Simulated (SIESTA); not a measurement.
Here is a SIESTA 5.4.2 calculation.

File MoRu.fdf:

```
SystemName                      MoRu
SystemLabel                     MoRu
NumberOfSpecies                 2
NumberOfAtoms                   2
%block ChemicalSpeciesLabel
  1  44 Ru
  2  42 Mo
%endblock ChemicalSpeciesLabel

LatticeConstant                 1.0 Ang
%block LatticeVectors
     2.7774147960     0.0000000000     0.0000000000
    -1.3887073980     2.4053117702     0.0000000000
     0.0000000000     0.0000000000     4.4637070000
%endblock LatticeVectors
AtomicCoordinatesFormat         Fractional
%block AtomicCoordinatesAndAtomicSpecies
     0.3333333333     0.6666666667     0.5000000000  1  Ru
     0.6666666667     0.3333333333     0.0000000000  2  Mo
%endblock AtomicCoordinatesAndAtomicSpecies

%block kgrid.MonkhorstPack
    8   0   0  0.0
    0   8   0  0.0
    0   0   4  0.0
%endblock kgrid.MonkhorstPack
XC.Functional                   GGA
XC.Authors                      PBEsol
PAO.BasisSize                   DZP
PAO.EnergyShift                 0.003 Ry
Mesh.Cutoff                     800 Ry
OccupationFunction              FD
ElectronicTemperature           0.05 eV
MaxSCFIterations                120
SCF.MustConverge                false
SCF.Mixer.Method                Pulay
SCF.Mixer.Weight                0.25
SCF.Mixer.History               8
SCF.DM.Tolerance                5.0e-05
SCF.H.Tolerance                 1.0e-03 eV
WriteForces                     true
Charge.Mulliken                 end
BandLinesScale                  ReciprocalLatticeVectors
%block BandLines
    1    0.000000   0.000000   0.000000  \Gamma
   11    0.500000   0.000000   0.000000  M
    7    0.333333   0.333333   0.000000  K
   13    0.000000   0.000000   0.000000  \Gamma
    6    0.000000   0.000000   0.500000  A
   11    0.500000   0.000000   0.500000  L
    7    0.333333   0.333333   0.500000  H
   13    0.000000   0.000000   0.500000  A
    1    0.500000   0.000000   0.500000  L
    6    0.500000   0.000000   0.000000  M
    1    0.333333   0.333333   0.000000  K
    6    0.333333   0.333333   0.500000  H
%endblock BandLines
%block PAO.Basis
  Ru 5
  n=4 0 2
    3.003 0.000
  n=5 0 2
    8.548 0.000
  n=4 1 2
    3.442 0.000
  n=5 1 1
    8.548
  n=4 2 2
    5.925 0.000
  Mo 5
  n=4 0 2
    3.234 0.000
  n=5 0 2
    8.897 0.000
  n=4 1 2
    3.729 0.000
  n=5 1 1
    8.897
  n=4 2 2
    6.735 0.000
%endblock PAO.Basis
```

Potentials or basis: PseudoDojo 0.4 standard (PBEsol files), DZP (energy shift 0.003 Ry; two zetas on semicore shells).

Run with:

```bash
$ siesta MoRu.fdf > MoRu.out 2>&1
```

(1) Estimate the band gap on the k mesh.

(2) Estimate the pressure.

## Answers

(1) none (metal or under the smearing width).

(2) -8.9 GPa.

Caveat: the basis of atomic orbitals isn't converged, which shifts pressures, moduli and gaps.

The PBEsol band structure behind this (2 atoms in its input) took 87 s (wall time) on one thread of Arm Neoverse V2. The host was shared, so the time is rough.
